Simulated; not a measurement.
# In3H2Pt9Se: reference runs

Aim: a first look at In3H2Pt9Se with PBE, on the cell as given.

All numbers are computed with an electronic-structure code; they aren't measurements. Logs are shortened: lines on timing, memory, paths and dates and some standing lists are left out, and cuts for length are marked.

**1. The cell of the first run**

The cell holds a slab with vacuum, 15 atoms: a = 5.640 Å, b = 5.640 Å, c = 22.605 Å, α = 90.00°, β = 90.00°, γ = 120.00°.

**2. Single point, PBE**

The input, input.yaml:

```yaml
crystal:
  lattice:
    - [5.6398836867, 0.0, 0.0]
    - [-2.8199418434, 4.8842825471, 0.0]
    - [0.0, 0.0, 22.6049457471]
  atoms:
    - { symbol: In, position: [0.6666666667, 0.3333333333, 0.3539048529] }
    - { symbol: Pt, position: [0.6666666667, 0.8333333333, 0.3539048529] }
    - { symbol: Pt, position: [0.1666666667, 0.8333333333, 0.3539048529] }
    - { symbol: Pt, position: [0.1666666667, 0.3333333333, 0.3539048529] }
    - { symbol: In, position: [0.3333333333, 0.6666666667, 0.4557618934] }
    - { symbol: Pt, position: [0.3333333333, 0.1666666667, 0.4557618934] }
    - { symbol: Pt, position: [0.8333333333, 0.1666666667, 0.4557618934] }
    - { symbol: Pt, position: [0.8333333333, 0.6666666667, 0.4557618934] }
    - { symbol: In, position: [0.0, 0.0, 0.5576189338] }
    - { symbol: Pt, position: [0.0, 0.5, 0.5576189338] }
    - { symbol: Pt, position: [0.5, 0.5, 0.5576189338] }
    - { symbol: Pt, position: [0.5, 0.0, 0.5576189338] }
    - { symbol: Se, position: [1.0, 0.25, 0.7009503993] }
    - { symbol: H, position: [0.6934305957, 0.157795629, 0.7009503993] }
    - { symbol: H, position: [1.0737297345, 0.5517048746, 0.7009503993] }
hamiltonian:
  xc: pbe
  pseudopotentials: { kind: paw }
kpoints:
  mp_grid: { grid: [6, 6, 1] }
scf:
  occupations: { method: fermi_dirac, width: 0.05 }
output:
  forces: true
  eigenvalues: true
  write_density: true
  write_potential: true
  elf: true
  volumetric_format: npy
efield:
  axis: 3
  dipole_correction: true
  ramp_width: 0.04
```

Potentials or basis: built-in PAW.

Launch:

```console
$ dft run input.yaml --threads 4 --pin off --max-ram 11264MiB --backend cpu --events-out ev --progress --plain --runs-dir out
```

What it wrote:

```text
Warning: RAYON_NUM_THREADS=4 ignored (pool sized by the plan → 4); use --threads N
Engine: dft, aarch64-unknown-linux-gnu
Pseudopotentials: kind: paw
Pseudopotential: In, paw, valence charge 13, recommended cutoff 420 eV (normal), In.paw
Pseudopotential: Pt, paw, valence charge 18, recommended cutoff 420 eV (normal), Pt.paw
Pseudopotential: Se, paw, valence charge 16, recommended cutoff 420 eV (normal), Se.paw
Pseudopotential: H, paw, valence charge 1, recommended cutoff 420 eV (normal), H.paw
Functional definition: PBE
  parameter kappa = 0.804
  parameter beta = 0.06672455060314922
  exchange = pbe_x(kappa = kappa, mu = beta*pi^2/3)
  correlation = pbe_c(beta = beta)
Crystal: 15 atoms, lattice volume = 622.694 Å³
Basis set: ecut = 420 eV, 12147 PW (Γ), exchange–correlation on 80×80×320 points (8 copies of the dense FFT grid, shifted against one another)
Bands: 132, of which v1, the nominal top of the filled ones, is band 110 counted from 1 (109 counted from 0)
Symmetry: 1 space group operations
Space group: P1 (ITA 1), of the structure as read, at distance tolerance 8.5e-5 Å
k-points: 20 of 36 (time reversal used)
Non-local potential: In, projectors of the file, l = 0: 2, l = 1: 2, l = 2: 2, l = 3: 2
Non-local potential: Pt, projectors of the file, l = 0: 3, l = 1: 2, l = 2: 2, l = 3: 1
Non-local potential: Se, projectors of the file, l = 0: 2, l = 1: 2, l = 2: 3, l = 3: 1
Non-local potential: H, projectors of the file, l = 0: 2, l = 1: 1
PAW form: soft (Blöchl's): semilocal exchange-correlation on the pseudo side does not see the compensation charge
PAW one-centre angular grid: In, 590 points (default); XC on 64 Gauss nodes
PAW one-centre angular grid: Pt, 590 points (default); XC on 64 Gauss nodes
PAW one-centre angular grid: Se, 590 points (default); XC on 64 Gauss nodes
PAW one-centre angular grid: H, 110 points (default); XC on 64 Gauss nodes
Initial density: superposition of atomic densities (neutral atoms: chi_scale 0, normalization atom), corrected by the library's trained network
Initial wavefunctions: pseudopotential atomic-orbital guess
Functional: x = pbe(κ = 0.804, μ = 0.2195149727645171), c = pbe(β = 0.06672455060314922)
[... 25 lines left out ...]
--- Per-component energies (eV) ---
  E_band       = -5009.586351
  E_kinetic    = 6619.330251
  E_local      = -266950.245246  (includes V_loc(G=0)·N_el)
  E_nonlocal   = 2316.274104
  E_hartree    = 129718.147125
  E_xc         = -3119.312898
  E_vxc        = -3138.295766  (∫ρ·V_xc dr)
  E_paw        = -99471.822148  (= ΣΔE_a)
  E_vpaw       = -3302.299806  (= ΣTr[D̂ρ^β])
  E_aug_tail   = -0.001035  (compensation charges beyond the density's cutoff)
  E_efield     = 0.002302  (sawtooth field / dipole correction)
  E_vefield    = 9.332036  (∫n·V_field dr)
  E_ewald      = 95886.590656
  E_smearing   = -0.106807  (= −TS)
  E_closure    = -0.000000  (closes the sum)
  Σ components = -135001.143696   (vs F -135001.143696, Δ=0.00e0)
--- Forces (eV/Å), atoms counted from 1 ---
  atom   1  In     0.00223280    -0.00446676    -1.09729083
  atom   2  Pt    -0.01645166    -0.00988307     0.02709963
  atom   3  Pt     0.03042011    -0.00390943    -0.01161573
  atom   4  Pt     0.00112689     0.01455106    -0.02671148
  atom   5  In    -0.00567531     0.00734725    -0.01487054
  atom   6  Pt    -0.01454459     0.01476569    -0.02301561
  atom   7  Pt     0.04243576    -0.01118457    -0.03394355
  atom   8  Pt     0.03204108    -0.01996293    -0.01480775
  atom   9  In     0.02836554    -0.05308432     0.94865861
  atom  10  Pt    -0.03445478     0.00983889     0.13407646
  atom  11  Pt     0.01899911     0.02850189     0.01146696
  atom  12  Pt    -0.03903270    -0.04584026     0.02092499
  atom  13  Se    -1.22869871     0.71984182     0.12025162
  atom  14  H      0.91016122     0.29320963    -0.01586396
  atom  15  H      0.27306260    -0.93972440    -0.02431659
  max |Σ_I F_I| component: 4.22e-5 eV/Å
--- Band table (eV; the first three rows and the last of 20) ---
  k-point 0: bands = ["-94.2766", "-94.2641", "-94.2623", "-93.9447", "-93.9021", "-93.8895", "-93.8883", "-93.8813", "-93.8812", "-48.7142", "-48.5870", "-48.5703", "-48.5651", "-48.5505", "-48.5496", "-48.4169", "-48.4167", "-48.4063", "-48.3640", "-48.3503", "-48.2763", "-48.2661", "-48.2526", "-48.2446", "-48.1359", "-48.1206", "-48.1001", "-48.0845", "-48.0824", "-48.0808", "-48.0794", "-48.0265", "-48.0102", "-47.9980", "-47.9956", "-47.9855", "-44.8558", "-44.8434", "-44.6698", "-44.6105", "-44.5768", "-10.6775", "-10.6772", "-10.6451", "-10.6023", "-10.6015", "-10.4478", "-10.3525", "-10.3124", "-10.3082", "-10.3072", "-10.2744", "-10.2725", "-10.2562", "-10.2536", "-10.2218", "-10.2213", "-5.9573", "-4.0711", "-3.5449", "-2.3558", "-2.2613", "-2.0549", "-1.8209", "-1.3846", "-1.3824", "-1.1318", "-1.0225", "-0.9362", "-0.9326", "-0.7668", "-0.7638", "-0.5836", "-0.5785", "-0.3506", "0.3148", "0.3358", "0.4064", "0.4141", "0.5937", "0.7424", "0.9237", "1.1406", "1.2106", "1.3536", "1.4440", "1.5608", "1.6232", "2.0131", "2.0175", "2.3753", "2.3915", "2.3993", "2.4521", "2.4641", "2.7625", "2.8201", "2.8377", "2.9129", "2.9345", "3.0982", "3.1056", "3.2876", "3.3730", "3.5652", "3.6274", "3.7331", "3.7557", "4.0592", "4.3388", "4.3699", "4.4290", "4.9492", "5.0145", "5.3648", "5.3759", "5.3868", "5.4053", "5.9288", "6.2782", "7.2183", "7.5417", "7.8282", "8.4607", "8.4718", "8.5274", "8.7277", "8.7984", "8.8441", "9.3349", "9.4953", "9.6252"]
  k-point 1: bands = ["-94.2758", "-94.2641", "-94.2630", "-93.9446", "-93.9017", "-93.8890", "-93.8882", "-93.8818", "-93.8817", "-48.7003", "-48.5846", "-48.5693", "-48.5572", "-48.5510", "-48.5484", "-48.4324", "-48.4207", "-48.4127", "-48.3514", "-48.3376", "-48.2726", "-48.2570", "-48.2504", "-48.2363", "-48.1417", "-48.1263", "-48.1075", "-48.0967", "-48.0945", "-48.0866", "-48.0810", "-48.0254", "-48.0093", "-47.9993", "-47.9956", "-47.9869", "-44.8558", "-44.8434", "-44.6698", "-44.6105", "-44.5768", "-10.6702", "-10.6613", "-10.6358", "-10.5992", "-10.5959", "-10.4438", "-10.3435", "-10.3083", "-10.3003", "-10.2955", "-10.2659", "-10.2649", "-10.2520", "-10.2476", "-10.2200", "-10.2178", "-5.7401", "-3.8800", "-3.4255", "-2.3266", "-2.2206", "-1.9378", "-1.8015", "-1.4661", "-1.4078", "-1.1454", "-1.0062", "-0.9308", "-0.9050", "-0.8326", "-0.7622", "-0.5134", "-0.3358", "-0.2488", "0.0812", "0.2938", "0.3885", "0.5207", "0.5636", "0.7112", "0.7524", "1.0537", "1.2410", "1.2588", "1.3851", "1.4682", "1.4874", "1.8081", "1.9204", "1.9555", "2.0846", "2.2018", "2.3057", "2.3890", "2.4399", "2.6111", "2.7212", "2.8226", "2.9389", "2.9667", "3.0613", "3.1572", "3.2334", "3.3598", "3.5125", "3.5374", "3.6724", "3.7926", "3.9185", "4.1056", "4.4996", "4.7078", "4.7891", "5.4208", "5.8127", "6.0532", "6.1760", "6.2827", "6.4951", "7.5061", "7.8788", "8.0068", "8.1409", "8.5001", "8.7306", "8.9727", "9.2608", "9.4770", "9.6422", "10.0040", "10.1048"]
  k-point 2: bands = ["-94.2741", "-94.2650", "-94.2639", "-93.9444", "-93.9008", "-93.8878", "-93.8877", "-93.8833", "-93.8830", "-48.6674", "-48.5788", "-48.5678", "-48.5533", "-48.5497", "-48.5272", "-48.4714", "-48.4462", "-48.4148", "-48.3261", "-48.3096", "-48.2564", "-48.2378", "-48.2313", "-48.2128", "-48.1613", "-48.1467", "-48.1451", "-48.1400", "-48.1031", "-48.0925", "-48.0809", "-48.0228", "-48.0069", "-48.0019", "-47.9965", "-47.9895", "-44.8558", "-44.8434", "-44.6698", "-44.6105", "-44.5768", "-10.6605", "-10.6307", "-10.6137", "-10.5912", "-10.5835", "-10.4360", "-10.3294", "-10.3011", "-10.2854", "-10.2807", "-10.2528", "-10.2448", "-10.2418", "-10.2308", "-10.2163", "-10.2032", "-5.1135", "-3.4446", "-3.2434", "-2.4632", "-2.3629", "-1.8664", "-1.7110", "-1.4966", "-1.2572", "-1.1688", "-1.1420", "-0.8426", "-0.6987", "-0.6080", "-0.5806", "-0.4557", "-0.2385", "-0.1145", "0.1278", "0.2361", "0.2547", "0.3264", "0.3550", "0.5320", "0.8107", "0.8371", "0.9556", "1.1613", "1.2441", "1.3671", "1.4033", "1.4672", "1.5121", "1.6563", "1.7975", "1.8778", "1.9988", "2.0329", "2.0874", "2.1518", "2.2950", "2.3737", "2.5575", "2.6264", "2.6534", "2.7590", "2.8308", "2.9327", "3.0947", "3.3426", "3.4748", "3.6494", "3.8808", "4.0275", "4.5908", "5.1842", "5.3597", "5.5984", "5.7769", "6.1526", "6.8103", "7.0500", "7.2023", "8.1034", "8.2431", "8.4989", "8.8032", "9.1236", "9.1845", "9.5717", "9.7354", "9.9195", "10.1810", "10.4256", "10.5887"]
  k-point 19: bands = ["-94.2723", "-94.2677", "-94.2630", "-93.9443", "-93.8998", "-93.8891", "-93.8867", "-93.8845", "-93.8827", "-48.6465", "-48.5731", "-48.5631", "-48.5512", "-48.5506", "-48.5026", "-48.4991", "-48.4803", "-48.4104", "-48.3123", "-48.2917", "-48.2362", "-48.2024", "-48.1973", "-48.1969", "-48.1945", "-48.1845", "-48.1793", "-48.1757", "-48.1036", "-48.0897", "-48.0818", "-48.0208", "-48.0109", "-47.9978", "-47.9953", "-47.9928", "-44.8558", "-44.8434", "-44.6698", "-44.6105", "-44.5768", "-10.6568", "-10.6171", "-10.6028", "-10.5845", "-10.5767", "-10.4328", "-10.3274", "-10.2963", "-10.2836", "-10.2657", "-10.2542", "-10.2353", "-10.2302", "-10.2250", "-10.2129", "-10.1907", "-4.2673", "-4.0854", "-2.7559", "-2.4869", "-2.3215", "-1.9267", "-1.8442", "-1.5524", "-1.4004", "-1.2198", "-0.8526", "-0.6452", "-0.6238", "-0.4317", "-0.4233", "-0.3682", "-0.3564", "-0.1866", "0.0398", "0.1277", "0.2306", "0.3480", "0.4682", "0.7069", "0.7471", "0.7597", "0.8518", "0.9762", "1.0441", "1.0798", "1.2068", "1.3737", "1.3945", "1.4821", "1.4988", "1.6778", "1.9078", "1.9410", "1.9988", "2.0414", "2.0553", "2.1479", "2.2371", "2.3150", "2.4798", "2.5229", "2.6670", "2.9515", "3.0386", "3.2739", "3.3941", "3.6492", "4.0460", "4.2495", "4.3088", "4.9903", "5.5268", "5.9522", "6.4628", "6.7049", "6.9097", "7.1426", "7.4704", "7.6308", "8.4804", "9.1268", "9.2543", "9.5197", "9.7021", "9.8657", "9.9921", "10.0783", "10.1407", "10.1623", "10.3642"]
```

Run time: 76 s. Hardware: 4 threads of Arm Neoverse V1, shared host; peak memory 2.6 GiB.

Results:

```yaml
Free_energy: -135001.1437 eV
Largest_force: 1.429 eV/Å
Band_gap_on_the_k_mesh: none (metal or under the smearing width)
Work_function_of_the_upper_face: 4.26 eV
Work_function_of_the_lower_face: 5.09 eV
Dipole_across_the_slab: 0.126 e·Å
```

Forces on the atoms (eV/Å):
```
In   0.002 -0.004 -1.097
Pt  -0.016 -0.010  0.027
Pt   0.030 -0.004 -0.012
Pt   0.001  0.015 -0.027
In  -0.006  0.007 -0.015
Pt  -0.015  0.015 -0.023
Pt   0.042 -0.011 -0.034
Pt   0.032 -0.020 -0.015
In   0.028 -0.053  0.949
Pt  -0.034  0.010  0.134
Pt   0.019  0.029  0.011
Pt  -0.039 -0.046  0.021
Se  -1.229  0.720  0.120
H    0.910  0.293 -0.016
H    0.273 -0.940 -0.024
```

Levels at points of the mesh, in eV from the Fermi level:
```tsv
k point	band 107	band 108	band 109	band 110	band 111	band 112
(0.00, 0.00, 0.00)	-0.09	-0.06	0.24	0.52	0.55	0.61
(0.00, -0.50, 0.00)	-0.56	-0.37	-0.17	0.23	0.33	0.60
(-0.50, 0.00, 0.00)	-0.54	-0.43	-0.16	0.23	0.31	0.49
(-0.50, -0.50, 0.00)	-0.54	-0.42	-0.17	0.23	0.43	0.49
```

Spin-orbit coupling is left out, which matters for the levels of Pt.
